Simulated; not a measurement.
# LaIrGe3 (LaGe3Ir-type): from the first guess to the electronic structure

Task: find the zero-pressure cell of LaIrGe3 (LaGe3Ir-type) and describe its electrons.

Method: DFT r²SCAN, scalar-relativistic, plane waves, PAW (the target; the first runs use scalar-relativistic PBE).

1 further run of the same task is left out (set aside as unsound or not needed). Runs told in other sessions of the task aren't counted.

## (1) Starting point

It takes space group I4mm (No. 107, tetragonal). The conventional cell has a = 4.447 Å, b = 4.447 Å, c = 10.104 Å, α = 90.00°, β = 90.00°, γ = 90.00°. Around Ge (site symmetry 2mm) lie 2 Ir at 2.46 Å and 2 Ge at 2.74 Å. Ge (site symmetry 4mm) is surrounded by 1 Ir at 2.41 Å and 4 Ge at 2.74 Å. Ir (site symmetry 4mm) has 5 Ge at 2.41 to 2.46 Å in its first shell of neighbours. La (site symmetry 4mm) is surrounded by 12 Ge at 3.24 to 3.47 Å and 5 Ir at 3.43 to 3.54 Å.

As a file:

```
CELL_PARAMETERS angstrom
-2.22362 2.22362 5.05176
2.22362 -2.22362 5.05176
2.22362 2.22362 -5.05176
ATOMIC_POSITIONS crystal
Ge 0.34263 0.84263 0.50000
Ge 0.84263 0.34263 0.50000
Ge 0.00049 0.00049 0.00000
Ir 0.23877 0.23877 0.00000
La 0.57853 0.57853 0.00000
```

## (2) Full relaxation (PBE, 6×6×6 mesh)

input.yaml

```yaml
crystal:
  lattice:
    - [-2.2236166581, 2.2236166581, 5.0517630417]
    - [2.2236166581, -2.2236166581, 5.0517630417]
    - [2.2236166581, 2.2236166581, -5.0517630417]
  atoms:
    - { symbol: Ge, position: [0.34262793, 0.84262793, 0.5] }
    - { symbol: Ge, position: [0.84262793, 0.34262793, 0.5] }
    - { symbol: Ge, position: [0.00048547, 0.00048547, 0.0] }
    - { symbol: Ir, position: [0.23877015, 0.23877015, 0.0] }
    - { symbol: La, position: [0.57852601, 0.57852601, 0.0] }
basis:
  ecutwfc: 420
  ecutrho_ratio: 4
kpoints:
  mp_grid: { grid: [6, 6, 6] }
hamiltonian:
  xc: pbe
scf:
  occupations: { method: gaussian, width: 0.05 }
output:
  forces: true
  stress: true
  eigenvalues: true
relax:
  f_tol: 0.03
  max_steps: 60
  cell: { stress_tol: 0.3 }
```

On the command line:

```
$ dft run input.yaml --threads 4 --pin off --max-ram 7168MiB --backend cpu --events-out ev --progress --plain --runs-dir out
```

What it wrote:

```text
Warning: RAYON_NUM_THREADS=4 ignored (pool sized by the plan → 4); use --threads N
Engine: dft, aarch64-unknown-linux-gnu
Pseudopotentials: kind: paw
Pseudopotential: Ge, paw, valence charge 14, recommended cutoff 420 eV (normal), Ge.paw
Pseudopotential: Ir, paw, valence charge 17, recommended cutoff 420 eV (normal), Ir.paw
Pseudopotential: La, paw, valence charge 11, recommended cutoff 420 eV (normal), La.paw
Functional definition: PBE
  parameter kappa = 0.804
  parameter beta = 0.06672455060314922
  exchange = pbe_x(kappa = kappa, mu = beta*pi^2/3)
  correlation = pbe_c(beta = beta)
Crystal: 5 atoms, lattice volume = 99.913 Å³
Basis set: ecut = 420 eV, 1977 PW (Γ), exchange–correlation on 80×80×80 points (8 copies of the dense FFT grid, shifted against one another)
Bands: 42, of which v1, the nominal top of the filled ones, is band 35 counted from 1 (34 counted from 0)
Symmetry: 8 space group operations
Space group: I4mm (ITA 107), of the structure as read, at distance tolerance 4.6e-5 Å
k-points: 30 of 216 (time reversal used)
Non-local potential: Ge, projectors of the file, l = 0: 2, l = 1: 2, l = 2: 3, l = 3: 1
Non-local potential: Ir, projectors of the file, l = 0: 3, l = 1: 2, l = 2: 2, l = 3: 1
Non-local potential: La, projectors of the file, l = 0: 3, l = 1: 2, l = 2: 2, l = 3: 3
PAW form: soft (Blöchl's): semilocal exchange-correlation on the pseudo side does not see the compensation charge
PAW one-centre angular grid: Ge, 590 points (default); XC on 64 Gauss nodes
PAW one-centre angular grid: Ir, 590 points (default); XC on 64 Gauss nodes
PAW one-centre angular grid: La, 590 points (default); XC on 64 Gauss nodes
Initial density: superposition of atomic densities (neutral atoms: chi_scale 0, normalization atom), corrected by the library's trained network
Initial wavefunctions: pseudopotential atomic-orbital guess
Functional: x = pbe(κ = 0.804, μ = 0.2195149727645171), c = pbe(β = 0.06672455060314922)
SCF iter   1: F=—  HF=-31073.931411 eV  |F-HF|=—  |Δ(HF+E_count)|=         —  Δρ=3.52e-3  dr2=1.29e-2  ethr=1.77e-3  ⟨swp⟩=5.7  Hψ=4195  notcnv=0
preconditioner: auto → Resta (q_TF=auto, 2.571 Å⁻¹)  ε∞=3.8  [insulator: Δε(μ)=0.074 eV  Ē_g=17.339 eV  σ=0.050 eV  W_gap=0.69  n_scr=32 (ndim 8)  ℏωp=28.8 eV  f_vac=0.000  D(μ)=0.77/eV (n_scr^D=0)  ε∞_Penn≈3.8]
SCF iter   2: F=—  HF=-31073.931649 eV  |F-HF|=—  |Δ(HF+E_count)|=   2.38e-4  Δρ=1.87e-3  dr2=2.56e-3  ethr=1.84e-5  ⟨swp⟩=2.0  Hψ=2535  notcnv=0  defer=3
SCF iter   3: F=—  HF=-31073.932150 eV  |F-HF|=—  |Δ(HF+E_count)|=   5.02e-4  Δρ=4.55e-4  dr2=1.83e-4  ethr=3.65e-6  ⟨swp⟩=2.0  Hψ=1618  notcnv=0  defer=3
SCF iter   4: F=—  HF=-31073.932186 eV  |F-HF|=—  |Δ(HF+E_count)|=   3.53e-5  Δρ=1.16e-4  dr2=1.03e-5  ethr=2.62e-7  ⟨swp⟩=2.2  Hψ=2237  notcnv=0  defer=3
SCF iter   5: F=—  HF=-31073.932194 eV  |F-HF|=—  |Δ(HF+E_count)|=   8.53e-6  Δρ=3.40e-5  dr2=8.48e-7  ethr=1.47e-8  ⟨swp⟩=2.0  Hψ=2104  notcnv=0  defer=3
SCF iter   6: F=—  HF=-31073.932194 eV  |F-HF|=—  |Δ(HF+E_count)|=   2.82e-7  Δρ=1.27e-5  dr2=1.22e-7  ethr=1.43e-10  ⟨swp⟩=9.4  Hψ=6187  notcnv=0
SCF iter   7: F=-31073.932194 eV  HF=-31073.932194 eV  |F-HF|=1.10e-8  |Δ(HF+E_count)|=   1.38e-9  Δρ=4.46e-6  dr2=1.45e-8  ethr=1.43e-10  ⟨swp⟩=4.0  Hψ=4504  notcnv=0
SCF 1 converged in 7 iterations: F = -31073.932194 eV  dr2 = 1.45e-8
relax step   1: F+E_penalty+E_count = -31073.93219404 eV  Δ(F+E_penalty+E_count) = +0.000e0 eV  max|allowed force component| = 7.036e-2 eV/Å  Δτ_max = 0.0000 Å  P = +2.141 GPa  Ω = 99.913 Å³  (7 SCF iters, dr2 threshold 1.00e-7 eV, accepted)
Crystal: 5 atoms, lattice volume = 102.924 Å³
Basis set: ecut = 420 eV, 2009 PW (Γ), exchange–correlation on 80×80×80 points (8 copies of the dense FFT grid, shifted against one another)
Initial density: handed on by an earlier stage of this run
Initial wavefunctions: those handed on with the density
iter 1 solved again at ethr=1.75e-5 eV; its pass at ethr=3.10e-3 eV (dr2=1.22e-2 eV) is discarded
SCF iter   1: F=—  HF=-31073.943809 eV  |F-HF|=—  |Δ(HF+E_count)|=         —  Δρ=2.42e-3  dr2=1.25e-2  ethr=1.75e-5  ⟨swp⟩=2.0  Hψ=6345  notcnv=0
preconditioner: auto → Resta (q_TF=auto, 2.559 Å⁻¹)  ε∞=3.7  [insulator: Δε(μ)=0.066 eV  Ē_g=17.312 eV  σ=0.050 eV  W_gap=0.63  n_scr=32 (ndim 8)  ℏωp=28.4 eV  f_vac=0.000  D(μ)=0.89/eV (n_scr^D=2)  ε∞_Penn≈3.7]
SCF iter   2: F=—  HF=-31073.941818 eV  |F-HF|=—  |Δ(HF+E_count)|=   1.99e-3  Δρ=8.92e-4  dr2=1.02e-3  ethr=1.75e-5  ⟨swp⟩=2.0  Hψ=1637  notcnv=0
SCF iter   3: F=—  HF=-31073.941674 eV  |F-HF|=—  |Δ(HF+E_count)|=   1.44e-4  Δρ=2.94e-4  dr2=6.13e-5  ethr=1.46e-6  ⟨swp⟩=2.0  Hψ=1957  notcnv=0
SCF iter   4: F=—  HF=-31073.941679 eV  |F-HF|=—  |Δ(HF+E_count)|=   4.88e-6  Δρ=6.05e-5  dr2=2.89e-6  ethr=8.76e-8  ⟨swp⟩=2.0  Hψ=2278  notcnv=0
SCF iter   5: F=—  HF=-31073.941679 eV  |F-HF|=—  |Δ(HF+E_count)|=   2.34e-7  Δρ=2.13e-5  dr2=4.41e-7  ethr=4.12e-9  ⟨swp⟩=2.0  Hψ=2181  notcnv=0
SCF iter   6: F=-31073.941679 eV  HF=-31073.941679 eV  |F-HF|=7.31e-9  |Δ(HF+E_count)|=   1.59e-7  Δρ=7.81e-6  dr2=6.19e-8  ethr=6.30e-10  ⟨swp⟩=7.0  Hψ=5629  notcnv=0
SCF 2 converged in 6 iterations: F = -31073.941679 eV  dr2 = 6.19e-8
relax step   2: F+E_penalty+E_count = -31073.94167885 eV  Δ(F+E_penalty+E_count) = -9.485e-3 eV  max|allowed force component| = 6.966e-2 eV/Å  Δτ_max = 0.0171 Å  P = -1.042 GPa  Ω = 102.924 Å³  energy of the carried Pulay correction = -6.486e-4 eV  (6 SCF iters, dr2 threshold 5.00e-7 eV, accepted)
Crystal: 5 atoms, lattice volume = 101.934 Å³
Basis set: ecut = 420 eV, 1993 PW (Γ), exchange–correlation on 80×80×80 points (8 copies of the dense FFT grid, shifted against one another)
iter 1 solved again at ethr=2.70e-6 eV; its pass at ethr=3.10e-3 eV (dr2=1.89e-3 eV) is discarded
SCF iter   1: F=—  HF=-31073.946008 eV  |F-HF|=—  |Δ(HF+E_count)|=         —  Δρ=9.09e-4  dr2=2.15e-3  ethr=2.70e-6  ⟨swp⟩=2.0  Hψ=5896  notcnv=0
preconditioner: auto → Resta (q_TF=auto, 2.563 Å⁻¹)  ε∞=3.7  [insulator: Δε(μ)=0.068 eV  Ē_g=17.283 eV  σ=0.050 eV  W_gap=0.65  n_scr=32 (ndim 8)  ℏωp=28.5 eV  f_vac=0.000  D(μ)=0.84/eV (n_scr^D=0)  ε∞_Penn≈3.7]
SCF iter   2: F=—  HF=-31073.945655 eV  |F-HF|=—  |Δ(HF+E_count)|=   3.53e-4  Δρ=3.18e-4  dr2=1.91e-4  ethr=2.70e-6  ⟨swp⟩=2.0  Hψ=1518  notcnv=0
SCF iter   3: F=—  HF=-31073.945623 eV  |F-HF|=—  |Δ(HF+E_count)|=   3.16e-5  Δρ=9.83e-5  dr2=9.47e-6  ethr=2.73e-7  ⟨swp⟩=2.0  Hψ=1805  notcnv=0
SCF iter   4: F=—  HF=-31073.945622 eV  |F-HF|=—  |Δ(HF+E_count)|=   8.89e-7  Δρ=2.47e-5  dr2=5.52e-7  ethr=1.35e-8  ⟨swp⟩=2.1  Hψ=2247  notcnv=0
iter 5 did not close the SCF: its close was put off for the readings that it lacked (scf_convergence_deferred on its scf_iter line)
SCF iter   5: F=-31073.945622 eV  HF=-31073.945622 eV  |F-HF|=9.56e-8  |Δ(HF+E_count)|=   2.41e-8  Δρ=8.84e-6  dr2=8.12e-8  ethr=7.88e-10  ⟨swp⟩=2.0  Hψ=2168  notcnv=0
SCF iter   6: F=-31073.945622 eV  HF=-31073.945622 eV  |F-HF|=2.31e-9  |Δ(HF+E_count)|=   2.88e-8  Δρ=3.25e-6  dr2=1.03e-8  ethr=1.16e-10  ⟨swp⟩=3.8  Hψ=5188  notcnv=0
SCF 3 converged in 6 iterations: F = -31073.945622 eV  dr2 = 1.03e-8
relax step   3: F+E_penalty+E_count = -31073.94562229 eV  Δ(F+E_penalty+E_count) = -3.943e-3 eV  max|allowed force component| = 8.218e-3 eV/Å  Δτ_max = 0.0055 Å  P = -0.047 GPa  Ω = 101.934 Å³  energy of the carried Pulay correction = -4.375e-4 eV  (6 SCF iters, dr2 threshold 5.00e-7 eV, accepted)
Basis set: ecut = 420 eV, 1993 PW (Γ), exchange–correlation on 90×90×90 points (8 copies of the dense FFT grid, shifted against one another)
Initial wavefunctions: pseudopotential atomic-orbital guess (no wavefunctions were taken with the density)
iter 1 solved again at ethr=1.63e-7 eV; its pass at ethr=3.10e-3 eV (dr2=1.14e-4 eV) is discarded
SCF iter   1: F=—  HF=-31073.942548 eV  |F-HF|=—  |Δ(HF+E_count)|=         —  Δρ=7.59e-4  dr2=1.28e-5  ethr=1.63e-7  ⟨swp⟩=3.8  Hψ=7831  notcnv=0
preconditioner: auto → Resta (q_TF=auto, 2.563 Å⁻¹)  ε∞=3.7  [insulator: Δε(μ)=0.070 eV  Ē_g=17.300 eV  σ=0.050 eV  W_gap=0.67  n_scr=32 (ndim 8)  ℏωp=28.5 eV  f_vac=0.000  D(μ)=0.81/eV (n_scr^D=0)  ε∞_Penn≈3.7]
SCF iter   2: F=—  HF=-31073.945080 eV  |F-HF|=—  |Δ(HF+E_count)|=   2.53e-3  Δρ=3.84e-4  dr2=3.20e-6  ethr=1.83e-8  ⟨swp⟩=2.0  Hψ=1637  notcnv=0
SCF iter   3: F=—  HF=-31073.946043 eV  |F-HF|=—  |Δ(HF+E_count)|=   9.63e-4  Δρ=1.93e-5  dr2=1.27e-7  ethr=4.58e-9  ⟨swp⟩=2.0  Hψ=1496  notcnv=0
SCF iter   4: F=—  HF=-31073.946045 eV  |F-HF|=—  |Δ(HF+E_count)|=   1.77e-6  Δρ=1.41e-6  dr2=1.86e-9  ethr=1.81e-10  ⟨swp⟩=2.0  Hψ=2253  notcnv=0
iter 5 did not close the SCF: its close was put off for the readings that it lacked (scf_convergence_deferred on its scf_iter line)
SCF iter   5: F=-31073.946045 eV  HF=-31073.946045 eV  |F-HF|=6.18e-11  |Δ(HF+E_count)|=   5.71e-9  Δρ=4.02e-7  dr2=1.33e-10  ethr=2.65e-12  ⟨swp⟩=2.0  Hψ=2256  notcnv=0
SCF iter   6: F=-31073.946045 eV  HF=-31073.946045 eV  |F-HF|=7.28e-12  |Δ(HF+E_count)|=  2.55e-11  Δρ=1.68e-7  dr2=2.97e-11  ethr=1.00e-12  ⟨swp⟩=3.0  Hψ=4756  notcnv=0
SCF 4 converged in 6 iterations: F = -31073.946045 eV  dr2 = 2.97e-11
relax step   4: F+E_penalty+E_count = -31073.94604489 eV  Δ(F+E_penalty+E_count) = -4.226e-4 eV  max|allowed force component| = 8.287e-3 eV/Å  Δτ_max = 0.0000 Å  P = -0.049 GPa  Ω = 101.934 Å³  stress off target by 6.25e-2 GPa  SCF on the basis re-selected at this cell (its energy is not comparable with the rows above)  (6 SCF iters)
basis re-selected at this cell: Δ(F+E_penalty+E_count) = -4.226e-4 eV, ΔP = -0.002 GPa vs the last step (what re-selecting the basis moved, of the pressure what is left beyond the Pulay correction that the steps carried, after the strain that the cell walked since its last selection, with what the two solves' SCF thresholds leave and, on support functions, any second-order correction that the steps lacked; it is no measure of the basis error at this ecutwfc). The dense FFT grid was sized anew with the basis: this SCF ran on 45×45×45 points, the steps before it on 40×40×40, so part of this shift can come from that change (see relax.cell in the input reference). This SCF's stress stands 6.25e-2 GPa from its target on what of the cell is left free (relax.cell.stress_tol is 3.00e-1 GPa) and its largest allowed force component is 8.29e-3 eV/Å (relax.f_tol is 3.00e-2 eV/Å): within both
SCF converged after 6 iterations
Free energy (F): -31073.946045 eV
Harris-Foulkes:  -31073.946045 eV  (|F-HF|=7.28e-12)
Internal energy: -31073.945032 eV  (E = F + TS)
E sigma→0 (E₀):  -31073.945538 eV
Entropy (-TS):   -0.001013 eV (-0.203 meV/atom)
Fermi energy:    13.796205 eV
--- Per-component energies (eV) ---
  E_band       = -521.939751
  E_kinetic    = 1149.977764
  E_local      = -9067.488144  (includes V_loc(G=0)·N_el)
  E_nonlocal   = 1423.070943
  E_hartree    = 3924.179954
  E_xc         = -635.529827
  E_vxc        = -643.588301  (∫ρ·V_xc dr)
  E_paw        = -20698.829850  (= ΣΔE_a)
  E_vpaw       = -1232.272945  (= ΣTr[D̂ρ^β])
  E_aug_tail   = 0.000986  (compensation charges beyond the density's cutoff)
  E_ewald      = -7169.326857
  E_smearing   = -0.001013  (= −TS)
  E_closure    = 0.000000  (closes the sum)
  Σ components = -31073.946045   (vs F -31073.946045, Δ=0.00e0)
--- Forces (eV/Å), atoms counted from 1 ---
  atom   1  Ge     0.00000000     0.00000000     0.00074750
  atom   2  Ge    -0.00000000     0.00000000     0.00074750
  atom   3  Ge    -0.00000000     0.00000000     0.00828739
  atom   4  Ir    -0.00000000    -0.00000000    -0.00403403
  atom   5  La     0.00000000     0.00000000    -0.00574842
  max |Σ_I F_I| component: 5.49e-8 eV/Å
--- Stress (GPa, compression-positive) ---
       -0.042622       0.000000      -0.000000
        0.000000      -0.042622       0.000000
       -0.000000       0.000000      -0.062527
  P = ⅓ Tr σ = -0.0493 GPa (-0.493 kbar)
--- Band table (eV; the first three rows and the last of 30) ---
  k-point 0: bands = ["-78.2586", "-35.1979", "-35.1979", "-35.1655", "-19.0531", "-10.9312", "-10.9112", "-10.8939", "-10.8909", "-10.8909", "-10.8147", "-10.8026", "-10.7884", "-10.7884", "-10.7785", "-10.6965", "-10.6787", "-10.6463", "-10.6349", "-10.6349", "-2.8835", "-2.7390", "-2.7390", "1.8080", "6.3109", "6.3680", "8.9993", "8.9993", "9.8039", "10.6559", "11.0705", "11.1652", "12.3615", "12.3615", "13.7336", "13.7336", "15.0488", "15.0566", "15.5973", "15.6200", "15.6200", "15.7488"]
  k-point 1: bands = ["-78.2586", "-35.1982", "-35.1982", "-35.1653", "-19.0485", "-10.9271", "-10.8993", "-10.8990", "-10.8900", "-10.8889", "-10.8271", "-10.7978", "-10.7954", "-10.7886", "-10.7788", "-10.6962", "-10.6774", "-10.6481", "-10.6359", "-10.6354", "-2.8746", "-2.8070", "-2.7848", "2.2730", "5.8040", "6.2935", "8.5038", "9.2530", "10.1885", "10.7034", "11.0662", "11.4075", "12.1303", "12.4455", "12.7930", "13.4127", "15.2823", "15.4566", "15.5614", "15.6114", "15.6430", "15.7755"]
  k-point 2: bands = ["-78.2586", "-35.1989", "-35.1988", "-35.1649", "-19.0397", "-10.9195", "-10.9095", "-10.8896", "-10.8859", "-10.8758", "-10.8525", "-10.8080", "-10.7884", "-10.7859", "-10.7789", "-10.6952", "-10.6727", "-10.6505", "-10.6391", "-10.6375", "-2.9171", "-2.8755", "-2.8368", "3.3948", "5.0680", "5.8545", "8.1570", "9.5499", "9.8407", "10.2771", "10.9271", "11.6296", "11.8424", "11.9220", "12.3549", "15.0635", "15.2417", "15.4764", "15.5830", "15.6327", "15.7125", "15.7365"]
  k-point 29: bands = ["-78.2586", "-35.1979", "-35.1979", "-35.1655", "-19.0519", "-10.9321", "-10.9110", "-10.8938", "-10.8909", "-10.8909", "-10.8147", "-10.8004", "-10.7883", "-10.7883", "-10.7795", "-10.6967", "-10.6782", "-10.6469", "-10.6348", "-10.6348", "-3.0062", "-2.7455", "-2.7455", "2.6052", "5.0159", "6.1905", "9.3924", "9.4216", "9.4216", "11.1132", "11.4033", "11.4033", "11.6242", "13.5105", "14.6210", "14.6210", "14.7308", "15.1070", "15.5643", "15.5790", "15.6950", "15.6950"]
--- Relaxed structure (3 steps of the walk, 3 accepted, 1 SCFs on fresh bases) ---
  F+E_penalty+E_count = -31073.94604489 eV   max|allowed force component| = 8.287e-3 eV/Å   (the final SCF, on the basis selected at the relaxed cell)
  cell:  # Å, volume = 101.9343 Å³
    - [-2.234417627471401, 2.234417627471401, 5.104244970642787]
    - [2.234417627471401, -2.234417627471401, 5.104244970642787]
    - [2.234417627471401, 2.234417627471401, -5.104244970642787]
  atoms:
    - { symbol: Ge, position: [0.3421575979805938, 0.8421575979805938, 0.5] }
    - { symbol: Ge, position: [0.8421575979805938, 0.3421575979805938, 0.5] }
    - { symbol: Ge, position: [0.001858229312446861, 0.001858229312446861, -5.9386949520849e-34] }
    - { symbol: Ir, position: [0.23873016824080373, 0.23873016824080373, 2.126655428206485e-34] }
    - { symbol: La, position: [0.5781338964855621, 0.5781338964855621, -4.5800236678723495e-34] }
```

Run time: 16 s. Hardware: 4 threads of Arm Neoverse V2, shared host; peak memory 0.52 GiB.

Step by step:

| step | energy from step 1 (meV/atom) | largest force component (eV/Å) | pressure (GPa) | volume (Å³/atom) |
| --- | --- | --- | --- | --- |
| 1 | 0.0 | 0.070 | 2.14 | 19.983 |
| 2 | -1.9 | 0.070 | -1.04 | 20.585 |
| 3 | -2.7 | 0.008 | -0.05 | 20.387 |
| 4 | -2.8 | 0.008 | -0.05 | 20.387 |

Step 1 is the start. Step 4 repeats the geometry before it on a plane-wave basis chosen anew for the final cell, which shifts the energy by -0.1 meV/atom.

In short: volume 20.387 Å³/atom, pressure -0.05 GPa, a metal on this mesh.

(Continued in part 2 of 3.)
